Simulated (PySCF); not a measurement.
# C2H6BFN (SMILES NB[CH]CF) at UTPSSh/cc-pVDZ

What is the vertical ionisation energy of C2H6BFN at UTPSSh/cc-pVDZ? Input form: a Python script.

Program for the calculation: PySCF 2.14.0.

### Step 1. The system as given

The species is C2H6BFN (11 atoms), meant as a doublet with charge 0. As SMILES, `NB[CH]CF`. The coordinates come from a GFN2-xTB relaxation. This is one conformer, not always the lowest.

Bond lengths: N1–B2 1.399 Å, B2–C3 1.519 Å, C3–C4 1.476 Å, C4–F5 1.373 Å, N1–H6 1.005 Å, N1–H7 1.006 Å, B2–H8 1.170 Å, C3–H9 1.084 Å, C4–H10 1.103 Å, C4–H11 1.103 Å. Some angles: N1–B2–C3 118.1°, B2–C3–C4 126.8°, C3–C4–F5 113.7°, N1–B2–H8 118.9°, C3–B2–H8 122.9°, B2–N1–H6 123.7°, B2–N1–H7 123.2°, B2–C3–H9 121.8°, C4–C3–H9 111.5°, C3–C4–H10 111.6°.

### Step 2. A single-point energy at UTPSSh/cc-pVDZ

calc.py reads:

```python
from pyscf import gto, dft

mol = gto.Mole()
mol.atom = [
    ('N', (-1.970380, -0.318980, 0.723670)),
    ('B', (-0.732840, -0.634710, 0.151520)),
    ('C', (0.290140, 0.477700, -0.002220)),
    ('C', (1.641350, 0.360680, -0.584460)),
    ('F', (1.938190, -0.898870, -1.044160)),
    ('H', (-2.704680, -0.989300, 0.867430)),
    ('H', (-2.214550, 0.606480, 1.033650)),
    ('H', (-0.529550, -1.736470, -0.184960)),
    ('H', (0.087320, 1.489080, 0.330380)),
    ('H', (1.772270, 1.037720, -1.445380)),
    ('H', (2.422720, 0.606660, 0.154530)),
]
mol.spin = 1
mol.basis = 'cc-pvdz'
mol.verbose = 3
mol.max_memory = 1860
mol.build()

ks = dft.UKS(mol)
ks.xc = 'tpssh'
ks.conv_tol = 1e-10
ks.grids.level = 1
ks.kernel()
if not ks.converged:
    ks = ks.newton().run(ks.mo_coeff, ks.mo_occ)

etot = ks.e_tot
print('E = %.10f Eh' % etot)
```

The run is started by

```sh
$ OMP_NUM_THREADS=1 python calc.py
```

What it wrote:

```text
WARN: HOMO -0.22358744040367 >= LUMO -0.223587440403669

converged SCF energy = -259.279581612422  <S^2> = 0.75602697  2S+1 = 2.0060179
E = -259.2795816124 Eh
```

Run time: 17 s. Hardware: 1 thread of Arm Neoverse V2, shared host; peak memory 0.41 GiB.

### Step 3. The singlet cation at the same level

run.py reads:

```python
from pyscf import gto, dft

system = gto.M(
    atom='''
N     -3.723479    -0.602785     1.367538
B     -1.384867    -1.199428     0.286331
C      0.548285     0.902722    -0.004195
C      3.101702     0.681586    -1.104469
F      3.662648    -1.698618    -1.973176
H     -5.111104    -1.869506     1.639205
H     -4.184893     1.146081     1.953315
H     -1.000704    -3.281453    -0.349524
H      0.165011     2.813953     0.624328
H      3.349105     1.961007    -2.731372
H      4.578277     1.146421     0.292019
''',
    max_memory=1860,
    unit='bohr',
    charge=1,
    basis='cc-pvdz',
    spin=0,
    verbose=4,
)

mf = dft.RKS(system, xc='tpssh')
mf.conv_tol = 1e-10
mf.grids.level = 1
mf.kernel()
if not mf.converged:
    mf = mf.newton().run(mf.mo_coeff, mf.mo_occ)

e_final = mf.e_tot
print('Final energy', e_final)
```

The run is started by

```sh
$ OMP_NUM_THREADS=1 python run.py
```

What it wrote:

```text
PySCF version 2.14.0

[INPUT] num. atoms = 11
[INPUT] num. electrons = 38
[INPUT] charge = 1
[INPUT] spin (= nelec alpha-beta = 2S) = 0
[INPUT] symmetry False subgroup None
[INPUT] Mole.unit = bohr
[INPUT] Symbol           X                Y                Z      unit          X                Y                Z       unit  Magmom
[INPUT]  1 N     -1.970380232139  -0.318980085084   0.723669944667 AA   -3.723479000000  -0.602785000000   1.367538000000 Bohr   0.0
[INPUT]  2 B     -0.732840056555  -0.634709963739   0.151519839980 AA   -1.384867000000  -1.199428000000   0.286331000000 Bohr   0.0
[INPUT]  3 C      0.290139927089   0.477699910196  -0.002219898400 AA    0.548285000000   0.902722000000  -0.004195000000 Bohr   0.0
[INPUT]  4 C      1.641350013465   0.360679778482  -0.584459824968 AA    3.101702000000   0.681586000000  -1.104469000000 Bohr   0.0
[INPUT]  5 F      1.938189853222  -0.898869935659  -1.044159772334 AA    3.662648000000  -1.698618000000  -1.973176000000 Bohr   0.0
[INPUT]  6 H     -2.704679759442  -0.989299970878   0.867429930026 AA   -5.111104000000  -1.869506000000   1.639205000000 Bohr   0.0
[INPUT]  7 H     -2.214550005739   0.606479947068   1.033649783748 AA   -4.184893000000   1.146081000000   1.953315000000 Bohr   0.0
[INPUT]  8 H     -0.529549751676  -1.736470146305  -0.184960135470 AA   -1.000704000000  -3.281453000000  -0.349524000000 Bohr   0.0
[INPUT]  9 H      0.087320060751   1.489079800200   0.330380149739 AA    0.165011000000   2.813953000000   0.624328000000 Bohr   0.0
[INPUT] 10 H      1.772270042978   1.037720214855  -1.445379816945 AA    3.349105000000   1.961007000000  -2.731372000000 Bohr   0.0
[INPUT] 11 H      2.422719853679   0.606659867320   0.154529799956 AA    4.578277000000   1.146421000000   0.292019000000 Bohr   0.0

nuclear repulsion = 156.713135444096
number of shells = 43
number of NR pGTOs = 172
number of NR cGTOs = 100
basis = cc-pvdz
ecp = {}

******** <class 'pyscf.dft.rks.RKS'> ********
method = RKS
initial guess = minao
damping factor = 0
level_shift factor = 0
DIIS = <class 'pyscf.scf.diis.CDIIS'>
diis_start_cycle = 1
diis_space = 8
diis_damp = 0
SCF conv_tol = 1e-10
SCF conv_tol_grad = None
SCF max_cycles = 50
direct_scf = True
direct_scf_tol = 1e-13
XC library pyscf.dft.libxc version 7.0.0
    S. Lehtola, C. Steigemann, M. J.T. Oliveira, and M. A.L. Marques.,  SoftwareX 7, 1–5 (2018)
XC functionals = tpssh
radial grids:
    Treutler-Ahlrichs [JCP 102, 346 (1995); DOI:10.1063/1.469408] (M4) radial grids

becke partition: Becke, JCP 88, 2547 (1988); DOI:10.1063/1.454033
pruning grids: <function nwchem_prune>
grids dens level: 1
symmetrized grids: False
atomic radii adjust function: <function treutler_atomic_radii_adjust>
small_rho_cutoff = 0
Set gradient conv threshold to 1e-05
Initial guess from minao.
tot grids = 40792
init E= -259.603798383721
  HOMO = -0.35621174297662  LUMO = -0.223587471288924  gap/eV = 3.60889
cycle= 1 E= -258.908443616554  delta_E= 0.695  |g|= 0.583  |ddm|= 2.96
  HOMO = -0.427356955491723  LUMO = -0.407791299177672  gap/eV = 0.53241
cycle= 2 E= -257.728088906426  delta_E= 1.18  |g|= 2.31  |ddm|= 2.03
  HOMO = -0.475469741177975  LUMO = -0.381441695383514  gap/eV = 2.55863
cycle= 3 E= -258.940342457991  delta_E= -1.21  |g|= 0.365  |ddm|=  1.8
  HOMO = -0.513298849857331  LUMO = -0.393931388857032  gap/eV = 3.24815
cycle= 4 E= -258.959281987897  delta_E= -0.0189  |g|= 0.27  |ddm|= 0.512
  HOMO = -0.511915870597842  LUMO = -0.401360970118718  gap/eV = 3.00835
cycle= 5 E= -258.977615813997  delta_E= -0.0183  |g|= 0.0905  |ddm|= 0.252
  HOMO = -0.511457096418908  LUMO = -0.395554853488268  gap/eV = 3.15386
cycle= 6 E= -258.979803416712  delta_E= -0.00219  |g|= 0.0191  |ddm|= 0.0828
  HOMO = -0.511276210637797  LUMO = -0.396613800034602  gap/eV = 3.12012
cycle= 7 E= -258.979899225005  delta_E= -9.58e-05  |g|= 0.00483  |ddm|= 0.0182
  HOMO = -0.511361192499724  LUMO = -0.396167696969604  gap/eV = 3.13457
cycle= 8 E= -258.979905433357  delta_E= -6.21e-06  |g|= 0.000794  |ddm|= 0.00469
  HOMO = -0.511431602685857  LUMO = -0.396272072460244  gap/eV = 3.13365
cycle= 9 E= -258.979905586701  delta_E= -1.53e-07  |g|= 0.000216  |ddm|= 0.000746
  HOMO = -0.511414735147111  LUMO = -0.396246990158765  gap/eV = 3.13387
cycle= 10 E= -258.979905599072  delta_E= -1.24e-08  |g|= 5.71e-05  |ddm|= 0.000239
  HOMO = -0.511419564631499  LUMO = -0.39625633121459  gap/eV = 3.13375
cycle= 11 E= -258.979905599937  delta_E= -8.64e-10  |g|= 2.24e-05  |ddm|= 7.17e-05
  HOMO = -0.51141944448577  LUMO = -0.396255164330916  gap/eV = 3.13378
cycle= 12 E= -258.979905600027  delta_E= -9e-11  |g|= 4.93e-06  |ddm|= 1.81e-05
  HOMO = -0.511418380600259  LUMO = -0.396255576256469  gap/eV = 3.13374
Extra cycle  E= -258.979905599952  delta_E= 7.49e-11  |g|= 1.65e-05  |ddm|= 1.75e-05
converged SCF energy = -258.979905599952
Final energy -258.9799055999518
```

Run time: 8.7 s. Hardware: 1 thread of Arm Neoverse V2, shared host; peak memory 0.39 GiB.

### Step 4. Outcome

Level: UTPSSh/cc-pVDZ.

```
                                           quantity          value
                      doublet C2H6BFN: total energy  -259.27958 Eh
                     doublet C2H6BFN: dipole moment         3.09 D
doublet C2H6BFN: HOMO energy (highest over α and β)       -5.38 eV
 doublet C2H6BFN: LUMO energy (lowest over α and β)       -2.53 eV
                              doublet C2H6BFN: ⟨S²⟩          0.756
                       singlet cation: total energy  -258.97991 Eh
                        singlet cation: HOMO energy      -13.92 eV
                        singlet cation: LUMO energy      -10.78 eV
                      singlet cation: HOMO–LUMO gap        3.13 eV
 vertical ionisation energy (to the singlet cation)       8.155 eV
```

What this shows: Removing an electron at fixed nuclei costs 8.15 eV (787 kJ/mol). Only the singlet of the ionised species was computed; a triplet could lie lower. Mulliken charges (doublet C2H6BFN) run from -0.24 on F5 to +0.25 on C4.
